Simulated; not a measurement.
**CSO: under pressure**

The task, for CSO: put it under pressure.

Computed with an electronic-structure code (DFT PBE+D3(BJ), scalar-relativistic, plane waves, PAW, unless a step's input says otherwise).

### Step 1. Starting point

The structure is trigonal, space group R3m (No. 160). The conventional cell has a = 6.588 Å, b = 6.588 Å, c = 6.071 Å, α = 90.00°, β = 90.00°, γ = 120.00°. C (site symmetry 3m) has 1 O at 1.18 Å as nearest neighbours. S (site symmetry 3m) has 1 C at 1.56 Å as nearest neighbours. O (site symmetry 3m) has 1 C at 1.18 Å as nearest neighbours.

As a file:

```cif
data_structure
_symmetry_space_group_name_H-M 'R3m:H'
_symmetry_Int_Tables_number 160
_cell_length_a 6.5880
_cell_length_b 6.5880
_cell_length_c 6.0706
_cell_angle_alpha 90.000
_cell_angle_beta 90.000
_cell_angle_gamma 120.000
_cell_volume 228.17
loop_
_atom_site_label
_atom_site_type_symbol
_atom_site_symmetry_multiplicity
_atom_site_Wyckoff_symbol
_atom_site_fract_x
_atom_site_fract_y
_atom_site_fract_z
_atom_site_occupancy
C1 C 3 a 0.00000 0.00000 0.79770 1
S1 S 3 a 0.00000 0.00000 0.54100 1
O1 O 3 a 0.00000 0.00000 0.99149 1
```

It goes back to an entry of the Materials Project, which need not be the stable form.

### Step 2. The cell under 2.7 GPa

What is minimised here is the enthalpy; the energy can go up as the cell is squeezed.

input.yaml reads:

```yaml
crystal:
  lattice:
    - [3.2939890256, 1.9017854507, 2.0235195782]
    - [-3.2939890256, 1.9017854507, 2.0235195782]
    - [0.0, -3.8035709013, 2.0235195782]
  atoms:
    - { symbol: C, position: [0.797703, 0.797703, 0.797703] }
    - { symbol: S, position: [0.541004, 0.541004, 0.541004] }
    - { symbol: O, position: [0.991493, 0.991493, 0.991493] }
basis:
  ecutwfc: 420
kpoints:
  mp_grid: { grid: [6, 6, 6] }
hamiltonian:
  xc: pbe
  dispersion: d3bj
scf:
  occupations: { method: gaussian, width: 0.1 }
output:
  forces: true
  stress: true
  eigenvalues: true
relax:
  adjacent_minimum: "off"
  f_tol: 0.05
  max_steps: 60
  cell: { stress_tol: 0.3, p_target: 2.7 }
```

Run with:

```console
dft run input.yaml --threads 2 --pin off --max-ram 5120MiB --backend cpu --events-out ev --progress --plain --runs-dir out
```

Output:

```text
Warning: RAYON_NUM_THREADS=2 ignored (pool sized by the plan → 2); use --threads N
Engine: dft, x86_64-unknown-linux-gnu
Pseudopotentials: kind: paw
Pseudopotential: C, paw, valence charge 4, recommended cutoff 420 eV (normal), C.paw
Pseudopotential: S, paw, valence charge 6, recommended cutoff 420 eV (normal), S.paw
Pseudopotential: O, paw, valence charge 6, recommended cutoff 420 eV (normal), O.paw
Functional definition: PBE
  parameter kappa = 0.804
  parameter beta = 0.06672455060314922
  exchange = pbe_x(kappa = kappa, mu = beta*pi^2/3)
  correlation = pbe_c(beta = beta)
Crystal: 3 atoms, lattice volume = 76.058 Å³
Basis set: ecut = 420 eV, 1453 PW (Γ), exchange–correlation on 60×60×60 points (8 copies of the dense FFT grid, shifted against one another)
Bands: 12, of which v1, the nominal top of the filled ones, is band 8 counted from 1 (7 counted from 0)
Symmetry: 6 space group operations
Space group: R3m (ITA 160), of the structure as read, at distance tolerance 4.2e-5 Å
k-points: 32 of 216 (time reversal used)
Non-local potential: C, projectors of the file, l = 0: 2, l = 1: 2, l = 2: 1
Non-local potential: S, projectors of the file, l = 0: 2, l = 1: 2, l = 2: 2
Non-local potential: O, projectors of the file, l = 0: 2, l = 1: 2, l = 2: 1
PAW form: soft (Blöchl's): semilocal exchange-correlation on the pseudo side does not see the compensation charge
PAW one-centre angular grid: C, 110 points (default); XC on 64 Gauss nodes
PAW one-centre angular grid: S, 110 points (default); XC on 64 Gauss nodes
PAW one-centre angular grid: O, 110 points (default); XC on 64 Gauss nodes
Initial density: superposition of atomic densities (neutral atoms: chi_scale 0, normalization atom), corrected by the library's trained network
Initial wavefunctions: pseudopotential atomic-orbital guess
Functional: x = pbe(κ = 0.804, μ = 0.2195149727645171), c = pbe(β = 0.06672455060314922)
SCF iter   1: F=—  HF=-1719.830270 eV  |F-HF|=—  |Δ(HF+E_count)|=         —  Δρ=4.15e-3  dr2=2.42e-2  ethr=1.77e-3  ⟨swp⟩=5.3  Hψ=2579  notcnv=0
preconditioner: auto → none  [insulator: Δε(μ)=4.965 eV  Ē_g=11.336 eV  σ=0.100 eV  W_gap=1.00  n_scr=12 (ndim 8)  ℏωp=15.9 eV  f_vac=0.211  D(μ)=0.00/eV (n_scr^D=0)  ε∞_Penn≈3.0]
SCF iter   2: F=—  HF=-1719.828325 eV  |F-HF|=—  |Δ(HF+E_count)|=   1.95e-3  Δρ=3.69e-3  dr2=1.89e-2  ethr=1.51e-4  ⟨swp⟩=2.4  Hψ=946  notcnv=0
SCF iter   3: F=—  HF=-1719.824117 eV  |F-HF|=—  |Δ(HF+E_count)|=   4.21e-3  Δρ=8.89e-4  dr2=3.78e-4  ethr=1.18e-4  ⟨swp⟩=2.0  Hψ=590  notcnv=0
SCF iter   4: F=—  HF=-1719.824788 eV  |F-HF|=—  |Δ(HF+E_count)|=   6.71e-4  Δρ=5.40e-4  dr2=2.30e-4  ethr=2.36e-6  ⟨swp⟩=2.2  Hψ=620  notcnv=0
SCF iter   5: F=—  HF=-1719.824894 eV  |F-HF|=—  |Δ(HF+E_count)|=   1.06e-4  Δρ=1.40e-4  dr2=1.61e-5  ethr=1.43e-6  ⟨swp⟩=2.6  Hψ=647  notcnv=0
SCF iter   6: F=—  HF=-1719.824945 eV  |F-HF|=—  |Δ(HF+E_count)|=   5.10e-5  Δρ=4.29e-5  dr2=8.72e-7  ethr=1.01e-7  ⟨swp⟩=2.0  Hψ=586  notcnv=0
SCF iter   7: F=-1719.824946 eV  HF=-1719.824946 eV  |F-HF|=2.17e-8  |Δ(HF+E_count)|=   1.37e-6  Δρ=7.78e-6  dr2=6.88e-8  ethr=6.25e-10  ⟨swp⟩=4.9  Hψ=2091  notcnv=0
SCF 1 converged in 7 iterations: F = -1719.824946 eV  dr2 = 6.88e-8
relax step   1: F+E_penalty+E_count = -1719.82494610 eV  Δ(F+E_penalty+E_count) = +0.000e0 eV  max|allowed force component| = 9.644e-1 eV/Å  Δτ_max = 0.0000 Å  P = -0.627 GPa  Ω = 76.058 Å³  (7 SCF iters, dr2 threshold 1.00e-7 eV, accepted)
Crystal: 3 atoms, lattice volume = 65.978 Å³
Basis set: ecut = 420 eV, 1273 PW (Γ), exchange–correlation on 60×60×60 points (8 copies of the dense FFT grid, shifted against one another)
Initial density: handed on by an earlier stage of this run
Initial wavefunctions: those handed on with the density
iter 1 solved again at ethr=2.72e-4 eV; its pass at ethr=3.10e-3 eV (dr2=4.35e-2 eV) is discarded
SCF iter   1: F=—  HF=-1719.866169 eV  |F-HF|=—  |Δ(HF+E_count)|=         —  Δρ=9.40e-3  dr2=4.36e-2  ethr=2.72e-4  ⟨swp⟩=1.3  Hψ=2927  notcnv=0
preconditioner: auto → none  [insulator: Δε(μ)=4.794 eV  Ē_g=11.557 eV  σ=0.100 eV  W_gap=1.00  n_scr=12 (ndim 8)  ℏωp=17.1 eV  f_vac=0.084  D(μ)=0.00/eV (n_scr^D=0)  ε∞_Penn≈3.2]
SCF iter   2: F=—  HF=-1719.853965 eV  |F-HF|=—  |Δ(HF+E_count)|=   1.22e-2  Δρ=4.68e-3  dr2=9.22e-3  ethr=2.72e-4  ⟨swp⟩=2.0  Hψ=699  notcnv=0
SCF iter   3: F=—  HF=-1719.853756 eV  |F-HF|=—  |Δ(HF+E_count)|=   2.08e-4  Δρ=3.63e-3  dr2=6.11e-3  ethr=5.76e-5  ⟨swp⟩=2.0  Hψ=640  notcnv=0
SCF iter   4: F=—  HF=-1719.852514 eV  |F-HF|=—  |Δ(HF+E_count)|=   1.24e-3  Δρ=9.24e-4  dr2=3.16e-4  ethr=3.82e-5  ⟨swp⟩=2.6  Hψ=623  notcnv=0
SCF iter   5: F=—  HF=-1719.852537 eV  |F-HF|=—  |Δ(HF+E_count)|=   2.25e-5  Δρ=4.47e-4  dr2=1.38e-4  ethr=1.97e-6  ⟨swp⟩=2.7  Hψ=682  notcnv=0
SCF iter   6: F=—  HF=-1719.852545 eV  |F-HF|=—  |Δ(HF+E_count)|=   8.34e-6  Δρ=8.01e-5  dr2=2.04e-6  ethr=8.63e-7  ⟨swp⟩=2.0  Hψ=558  notcnv=0
SCF iter   7: F=-1719.852546 eV  HF=-1719.852546 eV  |F-HF|=5.46e-8  |Δ(HF+E_count)|=   8.37e-7  Δρ=2.52e-5  dr2=2.15e-7  ethr=1.87e-9  ⟨swp⟩=7.0  Hψ=2144  notcnv=0
SCF 2 converged in 7 iterations: F = -1719.852546 eV  dr2 = 2.15e-7
relax step   2: F+E_penalty+E_count = -1719.85254603 eV  Δ(F+E_penalty+E_count) = -2.760e-2 eV  max|allowed force component| = 3.017e-1 eV/Å  Δτ_max = 0.0610 Å  P = +0.709 GPa  Ω = 65.978 Å³  energy of the carried Pulay correction = +1.632e-2 eV  (7 SCF iters, dr2 threshold 3.00e-7 eV, accepted)
Crystal: 3 atoms, lattice volume = 57.512 Å³
Basis set: ecut = 420 eV, 1141 PW (Γ), exchange–correlation on 60×60×60 points (8 copies of the dense FFT grid, shifted against one another)
iter 1 solved again at ethr=2.42e-4 eV; its pass at ethr=3.10e-3 eV (dr2=3.87e-2 eV) is discarded
SCF iter   1: F=—  HF=-1719.839710 eV  |F-HF|=—  |Δ(HF+E_count)|=         —  Δρ=8.49e-3  dr2=3.92e-2  ethr=2.42e-4  ⟨swp⟩=1.4  Hψ=2941  notcnv=0
preconditioner: auto → none  [insulator: Δε(μ)=4.525 eV  Ē_g=11.729 eV  σ=0.100 eV  W_gap=1.00  n_scr=12 (ndim 8)  ℏωp=18.3 eV  f_vac=0.018  D(μ)=0.00/eV (n_scr^D=0)  ε∞_Penn≈3.4]
SCF iter   2: F=—  HF=-1719.829883 eV  |F-HF|=—  |Δ(HF+E_count)|=   9.83e-3  Δρ=4.44e-3  dr2=9.71e-3  ethr=2.42e-4  ⟨swp⟩=2.2  Hψ=711  notcnv=0
SCF iter   3: F=—  HF=-1719.828803 eV  |F-HF|=—  |Δ(HF+E_count)|=   1.08e-3  Δρ=2.61e-3  dr2=2.61e-3  ethr=6.07e-5  ⟨swp⟩=2.2  Hψ=608  notcnv=0
SCF iter   4: F=—  HF=-1719.828382 eV  |F-HF|=—  |Δ(HF+E_count)|=   4.21e-4  Δρ=8.33e-4  dr2=2.10e-4  ethr=1.63e-5  ⟨swp⟩=2.4  Hψ=590  notcnv=0
SCF iter   5: F=—  HF=-1719.828439 eV  |F-HF|=—  |Δ(HF+E_count)|=   5.69e-5  Δρ=5.34e-4  dr2=1.53e-4  ethr=1.31e-6  ⟨swp⟩=3.0  Hψ=682  notcnv=0
SCF iter   6: F=—  HF=-1719.828413 eV  |F-HF|=—  |Δ(HF+E_count)|=   2.62e-5  Δρ=7.02e-5  dr2=1.30e-6  ethr=9.54e-7  ⟨swp⟩=2.1  Hψ=586  notcnv=0
SCF iter   7: F=-1719.828414 eV  HF=-1719.828414 eV  |F-HF|=8.52e-8  |Δ(HF+E_count)|=   8.95e-7  Δρ=2.43e-5  dr2=1.33e-7  ethr=1.87e-9  ⟨swp⟩=7.1  Hψ=2133  notcnv=0
SCF 3 converged in 7 iterations: F = -1719.828414 eV  dr2 = 1.33e-7
relax step   3: F+E_penalty+E_count = -1719.82841381 eV  Δ(F+E_penalty+E_count) = +2.413e-2 eV  max|allowed force component| = 2.546e-1 eV/Å  Δτ_max = 0.0469 Å  P = +2.191 GPa  Ω = 57.512 Å³  energy of the carried Pulay correction = +3.193e-2 eV  (7 SCF iters, dr2 threshold 3.00e-7 eV, accepted)
[... 12 lines left out ...]
relax step   4: F+E_penalty+E_count = -1719.76544730 eV  Δ(F+E_penalty+E_count) = +6.297e-2 eV  max|allowed force component| = 6.249e-3 eV/Å  Δτ_max = 0.0062 Å  P = +3.186 GPa  Ω = 51.350 Å³  energy of the carried Pulay correction = +4.461e-2 eV  (6 SCF iters, dr2 threshold 3.00e-7 eV, accepted)
[... 11 lines left out ...]
relax step   5: F+E_penalty+E_count = -1719.78728432 eV  Δ(F+E_penalty+E_count) = -2.184e-2 eV  max|allowed force component| = 1.991e-2 eV/Å  Δτ_max = 0.0093 Å  P = +2.583 GPa  Ω = 52.728 Å³  energy of the carried Pulay correction = +4.167e-2 eV  (6 SCF iters, dr2 threshold 3.00e-7 eV, accepted)
[... 12 lines left out ...]
relax step   6: F+E_penalty+E_count = -1719.77739493 eV  Δ(F+E_penalty+E_count) = +9.889e-3 eV  max|allowed force component| = 1.934e-2 eV/Å  Δτ_max = 0.0000 Å  P = +2.265 GPa  Ω = 52.728 Å³  stress off target by 4.46e-1 GPa  SCF on the basis re-selected at this cell (its energy is not comparable with the rows above)  (7 SCF iters)
[... 13 lines left out ...]
relax step   7: F+E_penalty+E_count = -1719.76289577 eV  Δ(F+E_penalty+E_count) = +1.450e-2 eV  max|allowed force component| = 1.832e-1 eV/Å  Δτ_max = 0.0043 Å  P = +3.177 GPa  Ω = 51.684 Å³  energy of the carried Pulay correction = +2.464e-3 eV  (6 SCF iters, dr2 threshold 3.00e-7 eV, accepted)
[... 12 lines left out ...]
relax step   8: F+E_penalty+E_count = -1719.76387433 eV  Δ(F+E_penalty+E_count) = -9.786e-4 eV  max|allowed force component| = 3.261e-2 eV/Å  Δτ_max = 0.0084 Å  P = +2.648 GPa  Ω = 51.715 Å³  energy of the carried Pulay correction = +2.284e-3 eV  (6 SCF iters, dr2 threshold 3.00e-7 eV, accepted)
iter 1 solved again at ethr=1.71e-6 eV; its pass at ethr=3.10e-3 eV (dr2=2.74e-4 eV) is discarded
SCF iter   1: F=—  HF=-1719.761946 eV  |F-HF|=—  |Δ(HF+E_count)|=         —  Δρ=9.98e-5  dr2=8.31e-7  ethr=1.71e-6  ⟨swp⟩=3.1  Hψ=3618  notcnv=0
eigensolver tolerance schedule: the retry pair's looser diagonalisation over-reported the residual by 328.84 of it (diagonalisation noise at 0.22 of the residual, at the tolerance the schedule requests for it); recorded, not acted on — ethr = c·dr2/N_el stays at c = 1.0e-1
preconditioner: auto → none  [insulator: Δε(μ)=4.237 eV  Ē_g=11.805 eV  σ=0.100 eV  W_gap=1.00  n_scr=12 (ndim 8)  ℏωp=19.3 eV  f_vac=0.009  D(μ)=0.00/eV (n_scr^D=0)  ε∞_Penn≈3.7]
SCF iter   2: F=—  HF=-1719.762011 eV  |F-HF|=—  |Δ(HF+E_count)|=   6.56e-5  Δρ=4.57e-5  dr2=1.38e-7  ethr=5.19e-9  ⟨swp⟩=2.3  Hψ=630  notcnv=0
SCF iter   3: F=—  HF=-1719.762012 eV  |F-HF|=—  |Δ(HF+E_count)|=   3.68e-7  Δρ=8.64e-6  dr2=9.75e-9  ethr=8.64e-10  ⟨swp⟩=2.2  Hψ=638  notcnv=0
iter 4 did not close the SCF: its close was put off for the readings that it lacked (scf_convergence_deferred on its scf_iter line)
SCF iter   4: F=-1719.762012 eV  HF=-1719.762012 eV  |F-HF|=2.90e-10  |Δ(HF+E_count)|=   1.33e-8  Δρ=1.43e-6  dr2=3.56e-10  ethr=6.09e-11  ⟨swp⟩=2.5  Hψ=603  notcnv=0
iter 5 did not close the SCF: its close was put off for the readings that it lacked (scf_convergence_deferred on its scf_iter line)
SCF iter   5: F=-1719.762012 eV  HF=-1719.762012 eV  |F-HF|=1.14e-11  |Δ(HF+E_count)|=  3.68e-10  Δρ=2.49e-7  dr2=1.30e-11  ethr=2.23e-12  ⟨swp⟩=2.5  Hψ=603  notcnv=0
SCF iter   6: F=-1719.762012 eV  HF=-1719.762012 eV  |F-HF|=2.27e-13  |Δ(HF+E_count)|=  1.41e-11  Δρ=4.35e-8  dr2=5.90e-13  ethr=1.00e-12  ⟨swp⟩=2.9  Hψ=1201  notcnv=0
SCF 9 converged in 6 iterations: F = -1719.762012 eV  dr2 = 5.90e-13
relax step   9: F+E_penalty+E_count = -1719.76201153 eV  Δ(F+E_penalty+E_count) = +1.863e-3 eV  max|allowed force component| = 3.220e-2 eV/Å  Δτ_max = 0.0000 Å  P = +2.594 GPa  Ω = 51.715 Å³  stress off target by 2.32e-1 GPa  SCF on the basis re-selected at this cell (its energy is not comparable with the rows above)  (6 SCF iters)
basis re-selected at this cell: Δ(F+E_penalty+E_count) = +1.863e-3 eV, ΔP = -0.054 GPa vs the last step (what re-selecting the basis moved, of the pressure what is left beyond the Pulay correction that the steps carried, after the strain that the cell walked since its last selection, with what the two solves' SCF thresholds leave and, on support functions, any second-order correction that the steps lacked; it is no measure of the basis error at this ecutwfc). This SCF's stress stands 2.32e-1 GPa from its target on what of the cell is left free (relax.cell.stress_tol is 3.00e-1 GPa) and its largest allowed force component is 3.22e-2 eV/Å (relax.f_tol is 5.00e-2 eV/Å): within both
SCF converged after 6 iterations
Free energy (F): -1719.762012 eV
Harris-Foulkes:  -1719.762012 eV  (|F-HF|=2.27e-13)
Internal energy: -1719.762012 eV  (E = F + TS)
E sigma→0 (E₀):  -1719.762012 eV
Fermi energy:    3.363519 eV
--- Per-component energies (eV) ---
  E_band       = -95.040544
  E_kinetic    = 366.981687
  E_local      = -833.586626  (includes V_loc(G=0)·N_el)
  E_nonlocal   = 105.804506
  E_hartree    = 274.761391
  E_xc         = -215.474241
  E_vxc        = -236.198451  (∫ρ·V_xc dr)
  E_paw        = -857.804608  (= ΣΔE_a)
  E_vpaw       = -47.566872  (= ΣTr[D̂ρ^β])
  E_aug_tail   = 0.002434  (compensation charges beyond the density's cutoff)
  E_ewald      = -560.024840
  E_disp       = -0.421715  (pairwise vdW)
  E_smearing   = -0.000000  (= −TS)
  E_closure    = -0.000000  (closes the sum)
  Σ components = -1719.762012   (vs F -1719.762012, Δ=0.00e0)
--- Forces (eV/Å), atoms counted from 1 ---
  atom   1  C      0.00000000     0.00000000     0.01110977
  atom   2  S      0.00000000     0.00000000     0.02108923
  atom   3  O     -0.00000000    -0.00000000    -0.03219868
  max |Σ_I F_I| component: 3.24e-7 eV/Å
--- Stress (GPa, compression-positive) ---
        2.657000       0.000000      -0.000000
        0.000000       2.657000      -0.000000
       -0.000000      -0.000000       2.467878
  P = ⅓ Tr σ = 2.5940 GPa (25.940 kbar)
--- Band table (eV; the first three rows and the last of 32) ---
  k-point 0: bands = ["-20.4035", "-12.5697", "-5.8931", "-3.0664", "-3.0664", "-2.7649", "0.8640", "0.8640", "5.4816", "5.4816", "7.3201", "10.2724"]
  k-point 1: bands = ["-20.3932", "-12.5601", "-5.7723", "-3.3272", "-3.0726", "-2.8862", "0.6691", "0.9550", "5.5126", "5.7828", "7.9503", "10.2331"]
  k-point 2: bands = ["-20.3723", "-12.5411", "-5.4389", "-3.9236", "-3.1081", "-3.0839", "0.3316", "1.1450", "5.5702", "6.4288", "9.1877", "10.2725"]
  k-point 31: bands = ["-20.3052", "-12.2457", "-5.3605", "-3.8922", "-3.8922", "-3.8053", "0.0054", "0.0054", "7.1081", "7.1081", "8.3361", "11.6865"]
--- Relaxed structure (7 steps of the walk, 7 accepted, 2 SCFs on fresh bases) ---
  F+E_penalty+E_count = -1719.76201153 eV   max|allowed force component| = 3.220e-2 eV/Å   (the final SCF, on the basis selected at the relaxed cell)
  cell:  # Å, volume = 51.7146 Å³
    - [2.8189419338044295, 1.6275168843273855, 1.878670389430047]
    - [-2.8189419338044295, 1.6275168843273855, 1.878670389430047]
    - [1.5059633403943716e-33, -3.25503376860835, 1.8786703894702617]
  atoms:
    - { symbol: C, position: [0.7998903774490131, 0.7998903774490131, 0.7998903774490133] }
    - { symbol: S, position: [0.5230754294149085, 0.5230754294149085, 0.5230754294149086] }
    - { symbol: O, position: [1.007234193136078, 1.007234193136078, 1.0072341931360782] }
```

Run time: 22 s. Hardware: 2 threads of AMD EPYC 7R43 (Zen 3), shared host; peak memory 0.42 GiB.

The steps of the relaxation:

| step | E - E(step 1) (eV/cell) | largest force component (eV/Å) | pressure (GPa) | volume (Å³) |
| --- | --- | --- | --- | --- |
| 1 | 0.0000 | 0.9644 | -0.63 | 76.06 |
| 2 | -0.0276 | 0.3017 | 0.71 | 65.98 |
| 3 | -0.0035 | 0.2546 | 2.19 | 57.51 |
| 4 | 0.0595 | 0.0062 | 3.19 | 51.35 |
| 5 | 0.0377 | 0.0199 | 2.58 | 52.73 |
| 6 | 0.0476 | 0.0193 | 2.27 | 52.73 |
| 7 | 0.0620 | 0.1832 | 3.18 | 51.68 |
| 8 | 0.0611 | 0.0326 | 2.65 | 51.71 |
| 9 | 0.0629 | 0.0322 | 2.59 | 51.71 |

Step 1 is the start. Steps 6, 9 each repeat the geometry before them on a plane-wave basis chosen anew, so the energy can jump there without any move.

Lengths and angles in the start's conventional setting:

«Before» is this run's own start.

|  | before | after | change |
| --- | --- | --- | --- |
| a (Å) | 6.588 | 5.638 | -14.4 % |
| b (Å) | 6.588 | 5.638 | -14.4 % |
| c (Å) | 6.071 | 5.636 | -7.2 % |
| volume (Å³/atom) | 25.35 | 17.24 | -32.0 % |
| shortest distance (Å) | 1.176 | 1.169 | -0.7 % |
| space group (0.01 Å) | R3m | R3m | same |

Forces and stress were held to the start's 6 operations: a distortion of lower symmetry was not tested.

[end of part 1 of 4]
